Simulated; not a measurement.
**Ta4N5: Ga on a Ta site**

Aim: put Ga on a Ta site into a supercell of Ta4N5 (I4/m host), relax it, and see where its spin, its levels and any extra charge sit.

Program: an electronic-structure code. Level of theory: DFT PBE, scalar-relativistic, plane waves, PAW. These are calculated values, not measurements.

## 1. The starting structure

It takes space group I4/m (No. 87, tetragonal). The conventional cell has a = 6.873 Å, b = 6.873 Å, c = 4.275 Å, α = 90.00°, β = 90.00°, γ = 90.00°. Ta (site symmetry m) is surrounded by 6 N at 2.07 to 2.21 Å. N (site symmetry 4/m) has 4 Ta at 2.07 Å in its first shell of neighbours. N (site symmetry m) is surrounded by 5 Ta at 2.15 to 2.21 Å.

Structure file:

```xyz
54
Lattice="3.4363 -3.4363 -6.4124 -3.4363 3.4363 -6.4124 6.8725 6.8725 -4.2750" Properties=species:S:1:pos:R:3 pbc="T T T"
Ta    0.7245    1.9437   -6.4124
Ta    4.1608    5.3800   -8.5499
Ta    0.7245    1.9437  -10.6874
Ta    4.1608    5.3800  -12.8249
Ta    0.7245    1.9437   -2.1375
Ta    4.1608    5.3800   -4.2750
Ta    1.9437   -0.7245   -6.4124
Ta    5.3800    2.7118   -8.5499
Ta    1.9437   -0.7245  -10.6874
Ta    5.3800    2.7118  -12.8249
Ta   -1.4925    2.7118   -8.5499
Ta    1.9437    6.1480  -10.6874
Ta    4.9288    0.7245   -6.4124
Ta    8.3651    4.1608   -8.5499
Ta    1.4926    4.1608   -4.2750
Ta    4.9288    7.5971   -6.4124
Ta    1.4926    4.1608   -8.5499
Ta    4.9288    7.5971  -10.6874
Ta    2.7118    1.4926  -12.8249
Ta    6.1480    4.9288  -14.9623
Ta    2.7118    1.4925   -4.2750
Ta    6.1480    4.9288   -6.4124
Ta    2.7118    1.4925   -8.5499
Ta    6.1480    4.9288  -10.6874
N     0.0000    0.0000   -6.4124
N     3.4363    3.4363   -8.5499
N     0.0000    0.0000  -10.6874
N     3.4363    3.4363  -12.8249
N     0.0000    0.0000   -2.1375
N     3.4363    3.4363   -4.2750
N    -1.3124    2.8072   -6.4124
N     2.1239    6.2435   -8.5499
N     2.1239   -0.6291   -4.2750
N     5.5602    2.8072   -6.4124
N     2.1239   -0.6291   -8.5499
N     5.5602    2.8072  -10.6874
N     2.8072    1.3124   -6.4124
N     6.2435    4.7487   -8.5499
N     2.8072    1.3124  -10.6874
N     6.2435    4.7487  -12.8249
N    -0.6291    4.7487   -8.5499
N     2.8072    8.1849  -10.6874
N     4.0653   -1.3124   -6.4124
N     7.5016    2.1239   -8.5499
N     0.6291    2.1239   -4.2749
N     4.0653    5.5602   -6.4124
N     0.6291    2.1239   -8.5499
N     4.0653    5.5602  -10.6874
N     1.3124    4.0653   -6.4124
N     4.7487    7.5016   -8.5499
N     1.3124    4.0653  -10.6874
N     4.7487    7.5016  -12.8249
N     4.7487    0.6291   -8.5499
N     8.1849    4.0653  -10.6874
```

The runs take a perfect supercell of 54 atoms; the defect goes to fractional position (0.347, 0.524, 0.194).

## 2. The perfect supercell

Input file input.yaml:

```yaml
crystal:
  lattice:
    - [3.43627, -3.43627, -6.412429]
    - [-3.436271, 3.436271, -6.412429]
    - [6.872541, 6.872541, -4.274953]
  atoms:
    - { symbol: Ta, position: [0.346591, 0.523994, 0.194123] }
    - { symbol: Ta, position: [0.346591, 0.523994, 0.694123] }
    - { symbol: Ta, position: [0.679924, 0.857327, 0.194123] }
    - { symbol: Ta, position: [0.679924, 0.857327, 0.694123] }
    - { symbol: Ta, position: [0.013258, 0.19066, 0.194123] }
    - { symbol: Ta, position: [0.013258, 0.19066, 0.694123] }
    - { symbol: Ta, position: [0.664556, 0.27631, 0.088701] }
    - { symbol: Ta, position: [0.664556, 0.27631, 0.588701] }
    - { symbol: Ta, position: [0.997889, 0.609643, 0.088701] }
    - { symbol: Ta, position: [0.997889, 0.609643, 0.588701] }
    - { symbol: Ta, position: [0.331223, 0.942976, 0.088701] }
    - { symbol: Ta, position: [0.331223, 0.942976, 0.588701] }
    - { symbol: Ta, position: [0.668777, 0.057024, 0.411299] }
    - { symbol: Ta, position: [0.668777, 0.057024, 0.911299] }
    - { symbol: Ta, position: [0.002111, 0.390357, 0.411299] }
    - { symbol: Ta, position: [0.002111, 0.390357, 0.911299] }
    - { symbol: Ta, position: [0.335444, 0.72369, 0.411299] }
    - { symbol: Ta, position: [0.335444, 0.72369, 0.911299] }
    - { symbol: Ta, position: [0.986742, 0.80934, 0.305877] }
    - { symbol: Ta, position: [0.986742, 0.80934, 0.805877] }
    - { symbol: Ta, position: [0.320076, 0.142673, 0.305877] }
    - { symbol: Ta, position: [0.320076, 0.142673, 0.805877] }
    - { symbol: Ta, position: [0.653409, 0.476006, 0.305877] }
    - { symbol: Ta, position: [0.653409, 0.476006, 0.805877] }
    - { symbol: "N", position: [0.5, 0.5, 0.0] }
    - { symbol: "N", position: [0.5, 0.5, 0.5] }
    - { symbol: "N", position: [0.833334, 0.833333, 0.0] }
    - { symbol: "N", position: [0.833334, 0.833333, 0.5] }
    - { symbol: "N", position: [0.166666, 0.166667, 0.0] }
    - { symbol: "N", position: [0.166666, 0.166667, 0.5] }
    - { symbol: "N", position: [0.164035, 0.763463, 0.108753] }
    - { symbol: "N", position: [0.164035, 0.763463, 0.608753] }
    - { symbol: "N", position: [0.497369, 0.096796, 0.108753] }
    - { symbol: "N", position: [0.497369, 0.096796, 0.608753] }
    - { symbol: "N", position: [0.830702, 0.430129, 0.108753] }
    - { symbol: "N", position: [0.830702, 0.430129, 0.608753] }
    - { symbol: "N", position: [0.508849, 0.291342, 0.299714] }
    - { symbol: "N", position: [0.508849, 0.291342, 0.799714] }
    - { symbol: "N", position: [0.842182, 0.624676, 0.299714] }
    - { symbol: "N", position: [0.842182, 0.624676, 0.799714] }
    - { symbol: "N", position: [0.175515, 0.958009, 0.299714] }
    - { symbol: "N", position: [0.175515, 0.958009, 0.799714] }
    - { symbol: "N", position: [0.824485, 0.041991, 0.200286] }
    - { symbol: "N", position: [0.824485, 0.041991, 0.700286] }
    - { symbol: "N", position: [0.157818, 0.375324, 0.200286] }
    - { symbol: "N", position: [0.157818, 0.375324, 0.700286] }
    - { symbol: "N", position: [0.491151, 0.708658, 0.200286] }
    - { symbol: "N", position: [0.491151, 0.708658, 0.700286] }
    - { symbol: "N", position: [0.169298, 0.569871, 0.391247] }
    - { symbol: "N", position: [0.169298, 0.569871, 0.891247] }
    - { symbol: "N", position: [0.502631, 0.903204, 0.391247] }
    - { symbol: "N", position: [0.502631, 0.903204, 0.891247] }
    - { symbol: "N", position: [0.835965, 0.236537, 0.391247] }
    - { symbol: "N", position: [0.835965, 0.236537, 0.891247] }
basis:
  ecutwfc: 420
  fft_grid_basis: typed
kpoints:
  mp_grid: { grid: [2, 2, 1] }
hamiltonian:
  xc: pbe
  pseudopotentials: { kind: paw }
scf:
  occupations: { method: gaussian, width: 0.05 }
output:
  forces: true
  stress: false
  eigenvalues: true
  bader: false
  write_density: true
  volumetric_format: npy
```

Launch:

```
$ dft run input.yaml --threads 8 --pin off --max-ram 16384MiB --backend cpu --events-out ev --progress --plain --runs-dir out
```

The log of the run, cut to the lines that bear on the results:

```text
Warning: the atoms were moved onto the symmetric positions of the space group found under crystal.symmetry.tolerance 1.0e-5 (fractional; no operation is sought that the atoms, as they stand in a round, miss by more than twice it, and no atom is moved by as much as it), and the run uses [...]
Warning: RAYON_NUM_THREADS=8 ignored (pool sized by the plan → 8); use --threads N
[...]
Pseudopotentials: kind: paw
Pseudopotential: Ta, paw, valence charge 13, recommended cutoff 420 eV (normal), Ta.paw
Pseudopotential: N, paw, valence charge 5, recommended cutoff 420 eV (normal), N.paw
Functional definition: PBE
[...]
Crystal: 54 atoms, lattice volume = 605.741 Å³
Basis set: ecut = 420 eV, 11849 PW (Γ), exchange–correlation on 108×108×144 points (8 copies of the dense FFT grid, shifted against one another)
[...]
SCF iter   9: F=-249952.133991 eV  HF=-249952.133991 eV  |F-HF|=3.73e-9  |Δ(HF+E_count)|=   3.29e-9  Δρ=1.28e-6  dr2=7.81e-9  ethr=2.16e-11  ⟨swp⟩=16.8  Hψ=7346  notcnv=0
[...]
SCF converged after 9 iterations
Free energy (F): -249952.133991 eV
[...]
E sigma→0 (E₀):  -249952.122303 eV
Entropy (-TS):   -0.023376 eV (-0.433 meV/atom)
Fermi energy:    18.092252 eV
[...]
--- Forces (eV/Å), atoms counted from 1 ---
  atom   1  Ta    -0.30119045     0.29059771     0.04072818
  atom   2  Ta    -0.30119045     0.29059771     0.04072818
  atom   3  Ta    -0.30119045     0.29059771     0.04072818
  atom   4  Ta    -0.30119045     0.29059771     0.04072818
  atom   5  Ta    -0.30119045     0.29059771     0.04072818
  atom   6  Ta    -0.30119045     0.29059771     0.04072818
  atom   7  Ta    -0.00698421    -0.07269434     0.01197601
  atom   8  Ta    -0.00698421    -0.07269434     0.01197601
[...]
--- Band table (eV) ---
[...]
```

Run time: 17 s. Hardware: 8 threads of Arm Neoverse N1, shared host; peak memory 3.2 GiB.

## 3. Relaxing the defect cell

Atoms within 3.2 Å of the site are nudged at random by about 0.03 Å, and the nearest get small starting moments, so that symmetry and spin can break.

Input file input.yaml:

```yaml
crystal:
  lattice:
    - [3.43627, -3.43627, -6.412429]
    - [-3.436271, 3.436271, -6.412429]
    - [6.872541, 6.872541, -4.274953]
  atoms:
    - { symbol: Ga, position: [0.341258807, 0.5193610575, 0.1957709108], spin: 0.5 }
    - { symbol: Ta, position: [0.346591, 0.523994, 0.694123] }
    - { symbol: Ta, position: [0.679924, 0.857327, 0.194123] }
    - { symbol: Ta, position: [0.679924, 0.857327, 0.694123] }
    - { symbol: Ta, position: [0.013258, 0.19066, 0.194123] }
    - { symbol: Ta, position: [0.013258, 0.19066, 0.694123] }
    - { symbol: Ta, position: [0.6634949473, 0.2822738841, 0.0868503681] }
    - { symbol: Ta, position: [0.664556, 0.27631, 0.588701] }
    - { symbol: Ta, position: [0.9979009375, 0.6057079391, 0.0888449827] }
    - { symbol: Ta, position: [0.997889, 0.609643, 0.588701] }
    - { symbol: Ta, position: [0.3357885246, 0.9399582451, 0.0907084688] }
    - { symbol: Ta, position: [0.331223, 0.942976, 0.588701] }
    - { symbol: Ta, position: [0.668777, 0.057024, 0.411299] }
    - { symbol: Ta, position: [0.668777, 0.057024, 0.911299] }
    - { symbol: Ta, position: [-0.0014099749, 0.3933167547, 0.412531985] }
    - { symbol: Ta, position: [0.002111, 0.390357, 0.911299] }
    - { symbol: Ta, position: [0.334141966, 0.732494364, 0.4076694793] }
    - { symbol: Ta, position: [0.3330214089, 0.7305640173, 0.9082674078] }
    - { symbol: Ta, position: [0.986742, 0.80934, 0.305877] }
    - { symbol: Ta, position: [0.986742, 0.80934, 0.805877] }
    - { symbol: Ta, position: [0.3258951586, 0.143120408, 0.3047544466] }
    - { symbol: Ta, position: [0.320076, 0.142673, 0.805877] }
    - { symbol: Ta, position: [0.6530890405, 0.4774990123, 0.3012032097] }
    - { symbol: Ta, position: [0.653409, 0.476006, 0.805877] }
    - { symbol: "N", position: [0.5033368342, 0.5005906859, 0.0011106065], spin: 0.5 }
    - { symbol: "N", position: [0.5, 0.5, 0.5] }
    - { symbol: "N", position: [0.833334, 0.833333, 0.0] }
    - { symbol: "N", position: [0.833334, 0.833333, 0.5] }
    - { symbol: "N", position: [0.166666, 0.166667, 0.0] }
    - { symbol: "N", position: [0.166666, 0.166667, 0.5] }
    - { symbol: "N", position: [0.1662309349, 0.7622699824, 0.1111758131], spin: 0.5 }
    - { symbol: "N", position: [0.164035, 0.763463, 0.608753] }
    - { symbol: "N", position: [0.497369, 0.096796, 0.108753] }
    - { symbol: "N", position: [0.497369, 0.096796, 0.608753] }
    - { symbol: "N", position: [0.830702, 0.430129, 0.108753] }
    - { symbol: "N", position: [0.830702, 0.430129, 0.608753] }
    - { symbol: "N", position: [0.5103507422, 0.2925125201, 0.2974243207], spin: 0.5 }
    - { symbol: "N", position: [0.508849, 0.291342, 0.799714] }
    - { symbol: "N", position: [0.842182, 0.624676, 0.299714] }
    - { symbol: "N", position: [0.842182, 0.624676, 0.799714] }
    - { symbol: "N", position: [0.175515, 0.958009, 0.299714] }
    - { symbol: "N", position: [0.175515, 0.958009, 0.799714] }
    - { symbol: "N", position: [0.824485, 0.041991, 0.200286] }
    - { symbol: "N", position: [0.824485, 0.041991, 0.700286] }
    - { symbol: "N", position: [0.1569924054, 0.3771542098, 0.205593522], spin: 0.5 }
    - { symbol: "N", position: [0.157818, 0.375324, 0.700286] }
    - { symbol: "N", position: [0.4917377087, 0.7133099412, 0.1989191724], spin: 0.5 }
    - { symbol: "N", position: [0.491151, 0.708658, 0.700286] }
    - { symbol: "N", position: [0.1745764597, 0.567154633, 0.3900502812], spin: 0.5 }
    - { symbol: "N", position: [0.169298, 0.569871, 0.891247] }
    - { symbol: "N", position: [0.502631, 0.903204, 0.391247] }
    - { symbol: "N", position: [0.502631, 0.903204, 0.891247] }
    - { symbol: "N", position: [0.835965, 0.236537, 0.391247] }
    - { symbol: "N", position: [0.835965, 0.236537, 0.891247] }
magnetization:
  spin_polarized: true
basis:
  ecutwfc: 420
  fft_grid_basis: typed
kpoints:
  mp_grid: { grid: [2, 2, 1] }
hamiltonian:
  xc: pbe
  pseudopotentials: { kind: paw }
scf:
  occupations: { method: gaussian, width: 0.05 }
output:
  forces: true
  stress: false
  eigenvalues: false
  bader: false
  write_density: false
  volumetric_format: npy
  populations: true
relax:
  adjacent_minimum: "off"
  max_steps: 30
  f_tol: 0.05
```

Launch:

```
$ dft run input.yaml --threads 8 --pin off --max-ram 16384MiB --backend cpu --events-out ev --progress --plain --runs-dir out
```

The log of the run:

```text
settings of this run that can trade accuracy for cost: output.eigenvalues: false. Do not mix this run's numbers with those of runs without the same settings; the input reference describes each key
Warning: RAYON_NUM_THREADS=8 ignored (pool sized by the plan → 8); use --threads N
Engine: dft, aarch64-unknown-linux-gnu
[... 1 set-up line as earlier in the session ...]
Pseudopotential: Ga, paw, valence charge 13, recommended cutoff 420 eV (normal), Ga.paw
[... 3 set-up lines as earlier in the session ...]
  parameter kappa = 0.804
  parameter beta = 0.06672455060314922
  exchange = pbe_x(kappa = kappa, mu = beta*pi^2/3)
  correlation = pbe_c(beta = beta)
Crystal: 54 atoms, lattice volume = 605.741 Å³
Basis set: ecut = 420 eV, 11849 PW (Γ), exchange–correlation on 108×108×144 points (8 copies of the dense FFT grid, shifted against one another)
Bands: 287, of which v1, the nominal top of the filled ones, is band 231 counted from 1 (230 counted from 0)
Symmetry: 1 space group operations
Space group: P1 (ITA 1), of the structure as read, at distance tolerance 8.5e-5 Å
Magnetic group: BNS 1.1 (UNI 1), of the structure as read, at distance tolerance 8.5e-5 Å
k-points: 4
Non-local potential: Ga, projectors of the file, l = 0: 2, l = 1: 2, l = 2: 3, l = 3: 1
Non-local potential: Ta, projectors of the file, l = 0: 3, l = 1: 2, l = 2: 2, l = 3: 1
Non-local potential: N, projectors of the file, l = 0: 2, l = 1: 2, l = 2: 1
PAW form: soft (Blöchl's): semilocal exchange-correlation on the pseudo side does not see the compensation charge
PAW one-centre angular grid: Ga, 590 points (default); XC on 64 Gauss nodes
PAW one-centre angular grid: Ta, 590 points (default); XC on 64 Gauss nodes
PAW one-centre angular grid: N, 110 points (default); XC on 64 Gauss nodes
Initial density: superposition of atomic densities (chi_scale 0.1, normalization cell, long waves kept (reshape's long-wave potential 0.15 eV rms))
Starting moments: Σ|m| = 3.5 μB on 7 of 54 sites
Initial wavefunctions: pseudopotential atomic-orbital guess
Functional: x = pbe(κ = 0.804, μ = 0.2195149727645171), c = pbe(β = 0.06672455060314922)
SCF iter   1: F=—  HF=-243787.922969 eV  |F-HF|=—  |Δ(HF+E_count)|=         —  Δρ=3.88e-2 (↑3.88e-2 ↓3.65e-2)  dr2=5.89e1  dr2_m=4.25e-1  M=0.868 μB ∫|m|=1.280 μB  β_m=0.30  ethr=3.10e-3  ⟨swp⟩=6.0  Hψ=8519  notcnv=0  defer=144
Mixer restart at iter 1: flushing history
preconditioner: auto → Kerker (q_TF=auto, 2.608 Å⁻¹)  [metal: Δε(μ)=0.013 eV  Ē_g=10.165 eV  σ=0.050 eV  W_gap=0.14  n_scr=190 (ndim 8)  ℏωp=25.2 eV  f_vac=0.000  D(μ)=14.80/eV (n_scr^D=100)]
spin=Collinear: Kerker preconditioning applied to the charge; magnetization (m = ρ↑ − ρ↓) channel mixes plain (no charge-response kernel on spin).
SCF iter   2: F=—  HF=-243787.855168 eV  |F-HF|=—  |Δ(HF+E_count)|=   6.78e-2  Δρ=2.36e-2 (↑2.36e-2 ↓2.35e-2)  dr2=2.10e1  dr2_m=2.67e-1  M=0.911 μB ∫|m|=1.143 μB  β_m=0.49  ethr=3.10e-3  ⟨swp⟩=2.0  Hψ=3491  notcnv=0  defer=390
SCF iter   3: F=—  HF=-243797.282157 eV  |F-HF|=—  |Δ(HF+E_count)|=    9.43e0  Δρ=1.22e-2 (↑9.88e-3 ↓1.22e-2)  dr2=2.97e0  dr2_m=6.64e-2  M=0.375 μB ∫|m|=0.552 μB  β_m=0.75  ethr=3.10e-3  ⟨swp⟩=2.0  Hψ=3319  notcnv=0  defer=390
SCF iter   4: F=—  HF=-243799.111380 eV  |F-HF|=—  |Δ(HF+E_count)|=    1.83e0  Δρ=3.60e-3 (↑3.60e-3 ↓3.39e-3)  dr2=3.81e-1  dr2_m=6.39e-4  M=0.083 μB ∫|m|=0.141 μB  β_m=0.79  ethr=6.44e-4  ⟨swp⟩=3.1  Hψ=3816  notcnv=0  defer=390
SCF iter   5: F=—  HF=-243799.311938 eV  |F-HF|=—  |Δ(HF+E_count)|=   2.01e-1  Δρ=1.42e-3 (↑1.42e-3 ↓1.39e-3)  dr2=1.05e-1  dr2_m=1.06e-4  M=0.065 μB ∫|m|=0.093 μB  β_m=0.90  ethr=8.25e-5  ⟨swp⟩=2.0  Hψ=3449  notcnv=0  defer=390
SCF iter   6: F=—  HF=-243799.335659 eV  |F-HF|=—  |Δ(HF+E_count)|=         —  Δρ=8.92e-4 (↑8.85e-4 ↓8.92e-4)  dr2=3.53e-2  dr2_m=2.00e-5  M=0.045 μB ∫|m|=0.055 μB  β_m=0.90  ethr=2.28e-5  ⟨swp⟩=2.0  Hψ=3410  notcnv=0  defer=390
[... 126 lines left out ...]
    - { symbol: N, position: [0.8343574720974224, 0.8327311734758849, 0.00025977260147799314] }
    - { symbol: N, position: [0.8347537479687341, 0.8335005978595909, 0.4990259159937964] }
    - { symbol: N, position: [0.16785224720600658, 0.1665489541372839, -0.0009390250713186178] }
    - { symbol: N, position: [0.16330114378770352, 0.16908529817209808, 0.4995603549016987] }
    - { symbol: N, position: [0.17081331654331394, 0.759293270547639, 0.10666680435472092] }
    - { symbol: N, position: [0.16026591956205027, 0.7645286096863195, 0.6087074798341967] }
    - { symbol: N, position: [0.4979311772243935, 0.09932224827020927, 0.10661749250955507] }
    - { symbol: N, position: [0.49733361154827216, 0.0966582470968414, 0.606790183639675] }
    - { symbol: N, position: [0.8309038925163064, 0.430655874086337, 0.10669173233724945] }
    - { symbol: N, position: [0.8316941064072304, 0.4363825053465119, 0.6067531982221912] }
    - { symbol: N, position: [0.5062914273592296, 0.298252155936911, 0.2942107295072979] }
    - { symbol: N, position: [0.5079076579640389, 0.29157708170975444, 0.7995188655317453] }
    - { symbol: N, position: [0.8389945729334365, 0.629332765126965, 0.30049179483638544] }
    - { symbol: N, position: [0.8407602718011513, 0.6258010646645948, 0.7997078241286479] }
    - { symbol: N, position: [0.17126835872921475, 0.9611734149483047, 0.30100640174850196] }
    - { symbol: N, position: [0.17433642876090227, 0.9607831162333965, 0.7994750952929796] }
    - { symbol: N, position: [0.8252641162238687, 0.04264127659487993, 0.1984699664179152] }
    - { symbol: N, position: [0.8266106897813843, 0.04071930248263422, 0.698636836027511] }
    - { symbol: N, position: [0.15871335466360412, 0.37605626149590693, 0.20465583947186097] }
    - { symbol: N, position: [0.16247480415560778, 0.3731168177477382, 0.6974823759041123] }
    - { symbol: N, position: [0.4867593781040662, 0.7048735842916038, 0.20554614454092937] }
    - { symbol: N, position: [0.4913183491169162, 0.7107556788215155, 0.6984685929250739] }
    - { symbol: N, position: [0.16780158575168752, 0.5722087815982383, 0.38952658094688175] }
    - { symbol: N, position: [0.17151683325525874, 0.5693077425189269, 0.8934127042420619] }
    - { symbol: N, position: [0.5089768245794504, 0.9044070082457092, 0.39159820064926115] }
    - { symbol: N, position: [0.5025096162409934, 0.9005563976553095, 0.8923787948959154] }
    - { symbol: N, position: [0.8365744351407552, 0.22970741348678403, 0.3916650530792293] }
    - { symbol: N, position: [0.8399552915328826, 0.23176446900174752, 0.8930828966535864] }
--- Löwdin populations: 54 sites ---
  site symbol       q [e]    m [muB]
     0     Ga     12.3758    -0.0000
     1     Ta     12.0071    -0.0000
     2     Ta     11.9990     0.0000
     3     Ta     11.9863     0.0000
     4     Ta     12.0034     0.0000
     5     Ta     11.9988     0.0000
     6     Ta     11.9449     0.0000
     7     Ta     12.0593     0.0000
     8     Ta     11.9726    -0.0000
     9     Ta     11.9780     0.0000
    10     Ta     11.9756    -0.0000
    11     Ta     12.0309     0.0000
    12     Ta     11.9727    -0.0000
    13     Ta     12.0245    -0.0000
    14     Ta     12.0025    -0.0000
    15     Ta     12.0256    -0.0000
    16     Ta     12.0113    -0.0000
    17     Ta     11.9475    -0.0000
    18     Ta     11.9658    -0.0000
    19     Ta     12.0078    -0.0000
    20     Ta     11.9574    -0.0000
    21     Ta     11.9838     0.0000
    22     Ta     11.9590    -0.0000
    23     Ta     12.0930     0.0000
    24      N      5.6494    -0.0000
    25      N      5.6401    -0.0000
    26      N      5.6481    -0.0000
    27      N      5.6477     0.0000
    28      N      5.6489    -0.0000
    29      N      5.6479    -0.0000
    30      N      5.7765    -0.0000
    31      N      5.7307    -0.0000
    32      N      5.7419     0.0000
    33      N      5.7708     0.0000
    34      N      5.7509     0.0000
    35      N      5.7337     0.0000
    36      N      5.7946     0.0000
    37      N      5.7446     0.0000
    38      N      5.7262     0.0000
    39      N      5.7513     0.0000
    40      N      5.7254     0.0000
    41      N      5.7553    -0.0000
    42      N      5.7648    -0.0000
    43      N      5.7456     0.0000
    44      N      5.7585     0.0000
    45      N      5.7415    -0.0000
    46      N      5.7588     0.0000
    47      N      5.7441    -0.0000
    48      N      5.7631     0.0000
    49      N      5.7434     0.0000
    50      N      5.7349     0.0000
    51      N      5.7466     0.0000
    52      N      5.7201     0.0000
    53      N      5.7295    -0.0000
  spilling = 0.004074 (of n_electrons = 462.000000)
settings of this run that can trade accuracy for cost: output.eigenvalues: false. Do not mix this run's numbers with those of runs without the same settings; the input reference describes each key
```

Run time: 4.5 min. Hardware: 8 threads of Arm Neoverse N1, shared host; peak memory 5.3 GiB.

```csv
step,energy from step 1 (eV),largest force component (eV/Å)
1,0.000,1.423
2,-0.502,1.039
3,-0.101,1.858
4,-0.655,0.319
5,-0.552,0.483
6,-0.674,0.130
7,-0.671,0.159
8,-0.678,0.022
```

[end of part 1 of 3]
